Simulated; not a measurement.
**GeH₃− (triplet): inputs that go wrong at a displaced geometry (v2)**

3 inputs are run for GeH₃− (triplet) as typed; the log has to tell whether the result can be used and what must change.

The runs use an electronic-structure code, Gaussian basis; the settings change from run to run.

28 further runs of the same task are left out: 6 for a known fault of the program, 11 that didn't finish, 11 set aside as unsound or not needed. Runs told in other sessions of the task aren't counted.

## (1) What is computed

The geometry is a PBE0/def2-TZVPD stationary point (not a proven minimum) with its atoms shifted at random (size 0.100 Å). No spin-orbit coupling is included. The filled d shell of Ge may be among the frozen orbitals whatever the setting's name suggests.

4 atoms, charge -1, spin multiplicity 3.

Atoms are counted from 1 here; the program's logs count them from 0.

Bond lengths: Ge1–H2 1.522 Å, Ge1–H3 1.715 Å, Ge1–H4 1.759 Å. Angles: H2–Ge1–H3 122.4°, H2–Ge1–H4 119.4°, H3–Ge1–H4 118.1°.

## (2) Input 1

Input file in.yaml:

```yaml
crystal:
  periodic: [false, false, false]
  atoms:
    - {symbol: Ge, position_ang: [0.003441, 0.001265, -0.000488]}
    - {symbol: H, position_ang: [1.524471, 0.056127, 0.004606]}
    - {symbol: H, position_ang: [-0.967992, 1.413994, 0.014826]}
    - {symbol: H, position_ang: [-0.804432, -1.561321, 0.015740]}
basis:
  gaussian: {orbitals: def2-mTZVP}
total_charge: -1
magnetization: {spin_polarized: false, initial_magnetization: 2}
correlation: {method: sc_nevpt2, electrons: outside_noble_gas, active_space: {window: {electrons: 4, orbitals: 4}, places: [1, 2]}}
accuracy: high
```

Started as:

```
> dft run in.yaml --threads 1 --pin off --events-out ev --progress --plain --max-ram 2393MiB
```

Log:

```text
Error: invalid value for `correlation.active_space`: name one of window, places and ras
```

Wall time 0.03 s (1 thread of Arm Neoverse V2, shared host).

Diagnosis: The run was refused. The active space is defined twice. To mend it, keep one definition.

## (3) Input 2

Input file in.yaml:

```yaml
crystal:
  periodic: [false, false, false]
  atoms:
    - {symbol: Ge, position_ang: [0.003441, 0.001265, -0.000488]}
    - {symbol: H, position_ang: [1.524471, 0.056127, 0.004606]}
    - {symbol: H, position_ang: [-0.967992, 1.413994, 0.014826]}
    - {symbol: H, position_ang: [-0.804432, -1.561321, 0.015740]}
basis:
  gaussian: {orbitals: def2-SVP}
total_charge: -1
magnetization: {spin_polarized: false, initial_magnetization: 2}
correlation: {method: fic_mrcisd_q, electrons: outside_noble_gas, active_space: {window: {electrons: 2, orbitals: 1}}}
accuracy: high
```

Launched as before.

Log:

```text
Functional definition: HF
  name "HF"
  cite "Fock, Z. Phys. 61, 126 (1930) doi:10.1007/BF01340294"
  parent pbe
  exchange = exact_x
  correlation = 0
883 factors; integrals over basis functions are off by at most 4.3e-9 eV
mean field evaluation 1: about -56509.0541 eV, gradient 1.2e1 eV
mean field evaluation 2: about -56509.0836 eV, gradient 1.2e1 eV
mean field evaluation 4: about -56509.8054 eV, gradient 1.4e0 eV
mean field evaluation 8: about -56509.8245 eV, gradient 6.5e-5 eV
mean field evaluation 16: about -56508.5353 eV, gradient 6.0e0 eV
mean field -56509.82447392 eV, -2076.6977456817 hartree, gradient 1.1e-8 eV, S^2 2.000000; 2 other end points of the search recorded, 0 dependent functions left out
reference -56509.82447392 eV, -2076.6977456817 hartree; 19, 17 occupied and 28, 30 virtual orbitals, 883 factors
Error: 2 electrons in 1 orbitals form no window around the highest filled level of the reference
```

Run time: 0.69 s. Hardware: 1 thread of Arm Neoverse V2, shared host.

Diagnosis: The run stopped with an error. The active window can't be built from these electrons and orbitals. Cure: choose counts that fit the spin, the electrons and the basis.

## (4) Input 3

Input file in.yaml:

```yaml
crystal:
  periodic: [false, false, false]
  atoms:
    - {symbol: Ge, position_ang: [0.003441, 0.001265, -0.000488]}
    - {symbol: H, position_ang: [1.524471, 0.056127, 0.004606]}
    - {symbol: H, position_ang: [-0.967992, 1.413994, 0.014826]}
    - {symbol: H, position_ang: [-0.804432, -1.561321, 0.015740]}
basis:
  gaussian: {orbitals: def2-SVPD}
total_charge: -1
correlation: {active_space: {window: {electrons: 4, orbitals: 4}}}
magnetization: {spin_polarized: true, initial_magnetization: 2}
```

Same command.

Log:

```text
Error: invalid value for `correlation.active_space`: it starts from restricted Hartree–Fock orbitals; set hamiltonian.xc: hf without magnetization.spin_polarized
```

It took 0.03 s on 1 thread of Arm Neoverse V2, shared host.

Diagnosis: The run was refused. An active space is asked on unrestricted orbitals. Cure: drop spin_polarized: true.

## (5) How the runs ended

```
input                   level                ended                                                               cause    time
    1  NEVPT2(4,4)/def2-mTZVP              refused                                   the active space is defined twice  0.03 s
    2  MRCISD+Q(2,1)/def2-SVP  stopped by an error  the active window can't be built from these electrons and orbitals  0.69 s
    3   CASSCF(4,4)/def2-SVPD              refused                   an active space is asked on unrestricted orbitals  0.03 s
```

2 refused, 1 stopped by an error.
